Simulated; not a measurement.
# ZrH: a closer look at a trial structure, part 2 of 2

The task, for ZrH: compute bands, density of states and charges, tighten the relaxation, test it by its phonons and get its elastic tensor.

DFT PBE, scalar-relativistic, plane waves, PAW. Earlier steps stand in the parts before.

## Step 6: Force constants and dispersion

Contents of input.yaml:

```yaml
crystal:
  lattice:
    - [3.2352142895, 0.0, 0.0]
    - [0.0, 3.2352142895, 0.0]
    - [0.0, 0.0, 5.0186275299]
  atoms:
    - { symbol: Zr, position: [0.0, 0.5, 0.0] }
    - { symbol: Zr, position: [0.5, 0.0, 0.5] }
    - { symbol: H, position: [0.0, 0.0, 0.75] }
    - { symbol: H, position: [0.0, 0.0, 0.25] }
basis:
  ecutwfc: 420
kpoints:
  mp_grid: { grid: [14, 14, 10] }
hamiltonian:
  xc: pbe
scf:
  occupations: { method: fermi_dirac, width: 0.15 }
output:
  eigenvalues: true
phonons:
  method: dfpt
  eigenvectors: true
  qmesh: [2, 2, 1]
  temperatures: { t_max: 1000, t_step: 100 }
  qpath:
    path:
      - [[0.0, 0.0, 0.0], [0.0, 0.5, 0.0], [0.5, 0.5, 0.0], [0.0, 0.0, 0.0], [0.0, 0.0, 0.5], [0.0, 0.5, 0.5], [0.5, 0.5, 0.5], [0.0, 0.0, 0.5]]
      - [[0.0, 0.5, 0.0], [0.0, 0.5, 0.5]]
      - [[0.5, 0.5, 0.0], [0.5, 0.5, 0.5]]
    npoints: 8
```

Launch:

```bash
$ dft run input.yaml --threads 1 --pin off --max-ram 2560MiB --backend cpu --events-out ev --progress --plain --runs-dir out
```

Log:

```text
Warning: RAYON_NUM_THREADS=1 ignored (pool sized by the plan → 1); use --threads N
band count auto-derived: 18 (N_el = 26.0; filled up to band 13; 17 by the electrons, moments and atoms)
Engine: dft, aarch64-unknown-linux-gnu
Pseudopotentials: kind: paw
Pseudopotential: Zr, paw, valence charge 12, recommended cutoff 420 eV (normal), Zr.paw
Pseudopotential: H, paw, valence charge 1, recommended cutoff 420 eV (normal), H.paw
Functional definition: PBE
  parameter kappa = 0.804
  parameter beta = 0.06672455060314922
  exchange = pbe_x(kappa = kappa, mu = beta*pi^2/3)
  correlation = pbe_c(beta = beta)
Crystal: 4 atoms, lattice volume = 52.528 Å³
Basis set: ecut = 420 eV, 1033 PW (Γ), exchange–correlation on 48×48×72 points (8 copies of the dense FFT grid, shifted against one another)
Bands: 18, of which v1, the nominal top of the filled ones, is band 13 counted from 1 (12 counted from 0)
Symmetry: 16 space group operations
k-points: 216 of 1960
Non-local potential: Zr, projectors of the file, l = 0: 3, l = 1: 2, l = 2: 2, l = 3: 2
Non-local potential: H, projectors of the file, l = 0: 2, l = 1: 1
PAW form: soft (Blöchl's): semilocal exchange-correlation on the pseudo side does not see the compensation charge
PAW one-centre angular grid: Zr, 590 points (default); XC on 64 Gauss nodes
PAW one-centre angular grid: H, 110 points (default); XC on 64 Gauss nodes
Initial density: superposition of atomic densities (neutral atoms: chi_scale 0, normalization atom), corrected by the library's trained network
Initial wavefunctions: pseudopotential atomic-orbital guess
Functional: x = pbe(κ = 0.804, μ = 0.2195149727645171), c = pbe(β = 0.06672455060314922)
SCF iter   1: F=—  HF=-8401.228119 eV  |F-HF|=—  |Δ(HF+E_count)|=         —  Δρ=6.07e-3  dr2=1.57e-2  ethr=1.77e-3  ⟨swp⟩=4.6  Hψ=15785  notcnv=0
preconditioner: auto → Kerker (q_TF=auto, 2.427 Å⁻¹)  [metal: Δε(μ)=0.012 eV  Ē_g=5.289 eV  σ=0.150 eV  W_gap=0.02  n_scr=14 (ndim 8)  ℏωp=16.2 eV  f_vac=0.000  D(μ)=2.22/eV (n_scr^D=20)]
SCF iter   2: F=—  HF=-8401.226621 eV  |F-HF|=—  |Δ(HF+E_count)|=   1.50e-3  Δρ=3.69e-3  dr2=6.45e-3  ethr=6.05e-5  ⟨swp⟩=1.0  Hψ=5616  notcnv=0
SCF iter   3: F=—  HF=-8401.225724 eV  |F-HF|=—  |Δ(HF+E_count)|=   8.97e-4  Δρ=5.30e-4  dr2=1.70e-4  ethr=2.48e-5  ⟨swp⟩=2.0  Hψ=4406  notcnv=0
SCF iter   4: F=—  HF=-8401.225695 eV  |F-HF|=—  |Δ(HF+E_count)|=   2.88e-5  Δρ=1.60e-4  dr2=8.85e-6  ethr=6.54e-7  ⟨swp⟩=2.3  Hψ=4791  notcnv=0
SCF iter   5: F=—  HF=-8401.225696 eV  |F-HF|=—  |Δ(HF+E_count)|=   1.12e-6  Δρ=2.52e-5  dr2=1.99e-7  ethr=3.40e-8  ⟨swp⟩=1.8  Hψ=5890  notcnv=0
SCF iter   6: F=—  HF=-8401.225696 eV  |F-HF|=—  |Δ(HF+E_count)|=   4.06e-8  Δρ=3.57e-6  dr2=2.44e-9  ethr=7.67e-10  ⟨swp⟩=2.5  Hψ=6870  notcnv=0
SCF iter   7: F=—  HF=-8401.225696 eV  |F-HF|=—  |Δ(HF+E_count)|=   2.09e-9  Δρ=6.79e-7  dr2=2.10e-10  ethr=9.38e-12  ⟨swp⟩=2.5  Hψ=7063  notcnv=0
SCF iter   8: F=-8401.225696 eV  HF=-8401.225696 eV  |F-HF|=0.00e0  |Δ(HF+E_count)|=  1.09e-11  Δρ=1.48e-7  dr2=8.03e-12  ethr=1.00e-12  ⟨swp⟩=3.7  Hψ=17920  notcnv=0
SCF 1 converged in 8 iterations: F = -8401.225696 eV  dr2 = 8.03e-12
phonons: the bands overlap, so this run is a metal and interpolates without the dipole-dipole term. If the crystal is really an insulator or semiconductor, its LO-TO splitting is missing
NSCF: frozen V_eff on 216 k-points
NSCF: frozen V_eff on 384 k-points
DFPT response loops at q = (0, 0, 0) (fractional): preconditioner auto → Kerker (q_TF=auto, 2.427 Å⁻¹) (partly filled bands, converged f_vac=0.000); β = 1.00, the filter's whole step (`scf.mixing.beta` (0.50) is not read by the response loops under this deck's `scf.mixing.preconditioner`; to damp them name `kerker` or `kerker_dos`, under which they read `scf.mixing.beta`, and type it under 1.00, their step now; both keys bind the ground state too); Broyden in place of MSR1
NSCF: frozen V_eff on 768 k-points
DFPT response loops at q = (0, -0.5, 0) (fractional): mixed as the last ones told, above
NSCF: frozen V_eff on 768 k-points
DFPT response loops at q = (-0.5, -0.5, 0) (fractional): mixed as the last ones told, above
SCF converged after 8 iterations
Free energy (F): -8401.225696 eV
Harris-Foulkes:  -8401.225696 eV  (|F-HF|=0.00e0)
Internal energy: -8401.058227 eV  (E = F + TS)
E sigma→0 (E₀):  -8401.141961 eV
Entropy (-TS):   -0.167470 eV (-41.867 meV/atom)
Fermi energy:    12.652675 eV
--- Per-component energies (eV) ---
  E_band       = -220.778470
  E_kinetic    = 694.624176
  E_local      = -1329.229855  (includes V_loc(G=0)·N_el)
  E_nonlocal   = 161.652211
  E_hartree    = 410.229963
  E_xc         = -342.446041
  E_vxc        = -406.665840  (∫ρ·V_xc dr)
  E_paw        = -5908.749530  (= ΣΔE_a)
  E_vpaw       = -161.616688  (= ΣTr[D̂ρ^β])
  E_aug_tail   = -0.002459  (compensation charges beyond the density's cutoff)
  E_ewald      = -2087.136690
  E_smearing   = -0.167470  (= −TS)
  E_closure    = 0.000000  (closes the sum)
  Σ components = -8401.225696   (vs F -8401.225696, Δ=0.00e0)
--- Band table (eV; the first three rows and the last of 216) ---
  k-point 0: bands = ["-36.2779", "-36.1797", "-14.6373", "-14.1407", "-14.1407", "-13.9727", "-13.9233", "-13.9233", "4.1936", "9.0213", "9.6915", "9.8347", "12.6480", "13.4117", "13.4117", "14.7909", "16.0773", "17.1708"]
  k-point 1: bands = ["-36.2755", "-36.1821", "-14.6222", "-14.1372", "-14.1372", "-13.9903", "-13.9270", "-13.9270", "4.2703", "8.6399", "9.8875", "10.0007", "12.6204", "13.4660", "13.4660", "14.6579", "16.1006", "17.0968"]
  k-point 2: bands = ["-36.2686", "-36.1891", "-14.5780", "-14.1272", "-14.1272", "-14.0408", "-13.9374", "-13.9374", "4.4963", "7.9931", "10.0430", "10.4558", "12.5119", "13.6275", "13.6275", "14.2893", "16.1693", "16.5824"]
  k-point 215: bands = ["-36.1424", "-36.1424", "-14.5855", "-14.5855", "-14.3690", "-14.3690", "-14.1760", "-14.1760", "7.1860", "7.1860", "10.7030", "10.7030", "12.3516", "12.3516", "14.2300", "14.2300", "17.7934", "17.7934"]
--- Phonons (Γ-DFPT): 5 representative perturbations + reference (Σ response iterations 15) ---
  ASR residual: 9.445e-4 → 0.000e0 eV/Å²; symmetrization residual: 1.238e-7 eV/Å²
  ASR residual per site (eV/Å²): 9.45e-4 9.45e-4 1.80e-5 1.80e-5
  Γ frequencies (cm⁻¹): 0.00 0.00 0.00 140.48 140.48 183.57 1163.75 1163.75 1195.28 1231.17 1231.17 1300.26
--- Phonons (arbitrary-q DFPT): 3 irreducible q on the 2×2×1 mesh ---
  q = [0.0000, 0.0000, 0.0000] (star 1, of the zone-centre solve; hermiticity 2.61e-8, symmetrization 1.02e-13): -0.00 -0.00 -0.00 140.48 140.48 183.57 1163.75 1163.75 1195.28 1231.17 1231.17 1300.26
  q = [0.0000, -0.5000, 0.0000] (star 2, 9 solved perturbations on 384 of 1960 k-point pairs; hermiticity 2.37e-8, symmetrization 4.89e-15): 67.88 80.64 121.43 147.04 154.46 217.11 1147.25 1162.79 1231.69 1237.94 1240.37 1267.67
  q = [-0.5000, -0.5000, 0.0000] (star 1, 5 solved perturbations in 1752 linear systems a pass and spin channel, the states on 384 of 1960 k-point pairs; hermiticity 3.03e-8, symmetrization 1.06e-13): 132.95 132.95 151.07 167.22 196.17 265.69 1155.99 1155.99 1225.36 1242.07 1242.07 1274.81
  sum rule: each row above includes the acoustic sum rule's correction from the zone centre's row sums; it moved no ω² by more than (2.20 cm⁻¹)²
  mesh force constants: q→R imaginary residual 5.94e-18; ASR residual 9.445e-4 → 0.000e0 eV/Å²; symmetrization residual 1.066e-14 eV/Å²
  interpolated dispersion: 75 rows × 12 modes
  density of states and harmonic sums: on the 20×20×12 q-mesh, interpolated from the force constants of a 2×2×1 supercell (no non-analytic term)
  largest difference from the sums on the solved wave vectors: F 1.23e-1 eV, S 1.88e-4 and C_V 6.45e-5 eV/K
  zero-point energy: 0.504083 eV/cell   skipped modes (ω ≤ 0): 3   left out of the sums: 5.21e-5 of the cell's modes: C_V's classical limit lies that fraction below 3 k_B per atom; for a crystal, a wire or a layer, F and S can be off by more, and a phonons.interpolated_qmesh denser along its periods is the remedy for the sampling
```

It took 12 min on 1 thread of Arm Neoverse V1, shared host; peak memory 1.2 GiB.

Frequencies at the path's corners, from the force constants of the 2×2×1 mesh (cm⁻¹):

```
point                                            frequencies
    X    68 81 121 147 154 217 1147 1163 1232 1238 1240 1268
    M  133 133 151 167 196 266 1156 1156 1225 1242 1242 1275
    Z  100 100 105 105 132 132 1194 1194 1201 1201 1249 1249
    R    77 81 124 147 149 221 1193 1194 1196 1201 1250 1256
    A  135 135 159 159 234 234 1198 1198 1201 1201 1250 1250
```

Phonon density of states in bins of 40 cm⁻¹:

| bin centre (cm⁻¹) | share of modes (%) |
| --- | --- |
| 20 | 0.4 |
| 60 | 2.9 |
| 100 | 10.8 |
| 140 | 24.1 |
| 180 | 6.5 |
| 220 | 4.7 |
| 260 | 0.7 |
| 300 | 0.0 |
| 340 | 0.0 |
| 380 | 0.0 |
| 420 | 0.0 |
| 460 | 0.0 |
| 500 | 0.0 |
| 540 | 0.0 |
| 580 | 0.0 |
| 620 | 0.0 |
| 660 | 0.0 |
| 700 | 0.0 |
| 740 | 0.0 |
| 780 | 0.0 |
| 820 | 0.0 |
| 860 | 0.0 |
| 900 | 0.0 |
| 940 | 0.0 |
| 980 | 0.0 |
| 1020 | 0.0 |
| 1060 | 0.0 |
| 1100 | 0.0 |
| 1140 | 1.0 |
| 1180 | 16.8 |
| 1220 | 19.0 |
| 1260 | 12.4 |
| 1300 | 0.8 |

Harmonic thermodynamics from phthermo.tsv, per atom:

| T (K) | F_vib (meV) | S (k_B) | C_V (k_B) |
| --- | --- | --- | --- |
| 0 | 126.0 | 0.00 | 0.00 |
| 100 | 123.7 | 0.77 | 1.07 |
| 200 | 113.1 | 1.63 | 1.39 |
| 300 | 96.3 | 2.23 | 1.59 |
| 400 | 74.9 | 2.72 | 1.84 |
| 500 | 49.5 | 3.16 | 2.07 |
| 600 | 20.6 | 3.55 | 2.26 |
| 700 | -11.6 | 3.91 | 2.40 |
| 800 | -46.8 | 4.24 | 2.51 |
| 900 | -84.7 | 4.54 | 2.60 |
| 1000 | -125.0 | 4.82 | 2.66 |

## Step 7: Elastic constants, atoms relaxed

Contents of input.yaml:

```yaml
crystal:
  lattice:
    - [3.2352142895, 0.0, 0.0]
    - [0.0, 3.2352142895, 0.0]
    - [0.0, 0.0, 5.0186275299]
  atoms:
    - { symbol: Zr, position: [0.0, 0.5, 0.0] }
    - { symbol: Zr, position: [0.5, 0.0, 0.5] }
    - { symbol: H, position: [0.0, 0.0, 0.75] }
    - { symbol: H, position: [0.0, 0.0, 0.25] }
basis:
  ecutwfc: 420
kpoints:
  mp_grid: { grid: [14, 14, 10] }
hamiltonian:
  xc: pbe
scf:
  occupations: { method: fermi_dirac, width: 0.15 }
output:
  forces: true
  stress: true
  eigenvalues: true
elastic:
  mode: relaxed_ion
  amplitude: 0.005
  stencil: two_point
```

Launch:

```bash
$ dft run input.yaml --threads 1 --pin off --max-ram 2560MiB --backend cpu --events-out ev --progress --plain --runs-dir out
```

Log, cut to the lines that bear on the results:

```text
Warning: RAYON_NUM_THREADS=1 ignored (pool sized by the plan → 1); use --threads N
band count auto-derived: 19 (N_el = 26.0; filled up to band 13; 17 by the electrons, moments and atoms)
[...]
[... 4 set-up lines as earlier in the session ...]
[...]
Crystal: 4 atoms, lattice volume = 52.528 Å³
Basis set: ecut = 420 eV, 1033 PW (Γ), exchange–correlation on 48×48×72 points (8 copies of the dense FFT grid, shifted against one another)
Bands: 19, of which v1, the nominal top of the filled ones, is band 13 counted from 1 (12 counted from 0)
[... 2 set-up lines as earlier in the session ...]
k-points: 216 of 1960
[...]
     5.000e-3       0.8833       -8401.2249824       6   60602   1050   relax 0 steps, max|allowed force component| 3.25e-19 eV/Å
  strain η (Voigt 23):  stress-route row diagonal C_44 = 44.82 GPa, energy-path curvature d²(F+E_count+ΔE)/dδ²/Ω₀ = 44.83 GPa
         δ    σ_23 (GPa)             F (eV)   n_scf  n_hpsi   n_pw
    -5.000e-3      -0.2241       -8401.2255187      10  196873   1046   relax 4 steps, max|allowed force component| 6.15e-6 eV/Å
     5.000e-3       0.2241       -8401.2255187      10  196912   1046   relax 3 steps, max|allowed force component| 3.04e-5 eV/Å
  strain η (Voigt 12):  stress-route row diagonal C_66 = -3.27 GPa, energy-path curvature d²(F+E_count+ΔE)/dδ²/Ω₀ = -3.28 GPa
         δ    σ_12 (GPa)             F (eV)   n_scf  n_hpsi   n_pw
    -5.000e-3       0.0164       -8401.2257145       7  103546   1048   relax 0 steps, max|allowed force component| 5.42e-20 eV/Å
     5.000e-3      -0.0164       -8401.2257145       6   94501   1048   relax 0 steps, max|allowed force component| 2.17e-19 eV/Å
```

Run time: 8.2 min. Hardware: 1 thread of Arm Neoverse V1, shared host; peak memory 0.77 GiB.

## Step 8: Outcome

This closing draws on all 2 parts.

```
                       quantity                   value
                            gap            none (metal)
      states at the Fermi level    2.09 per eV per cell
                  Bader charges     Zr +0.84, H -0.84 e
highest frequency on the q mesh               1300 cm⁻¹
              zero-point energy          126.0 meV/atom
             S and C_V at 300 K  2.23 and 1.59 k_B/atom
    C11, C12, C44 (relaxed-ion)         173, 62, 45 GPa
    C33, C13, C66 (relaxed-ion)         178, 96, -3 GPa
```

What this shows: There is no gap at this level. Of the projected weight within 0.25 eV of the Fermi level, the largest part is Zr 4d (93 %). Charge transfer between the atoms is moderate (Bader charges up to 0.8 e). No mode on the 2×2×1 mesh is imaginary. The q mesh is coarse, so values between its points are rough. At 300 K the heat capacity has reached 53 % of the Dulong–Petit value: stiff, high modes are still partly frozen out. A negative eigenvalue (-3.3 GPa) of the relaxed-ion tensor marks a strain that the crystal does not resist. In a metal such response values depend on mesh and smearing, which were not converged here.
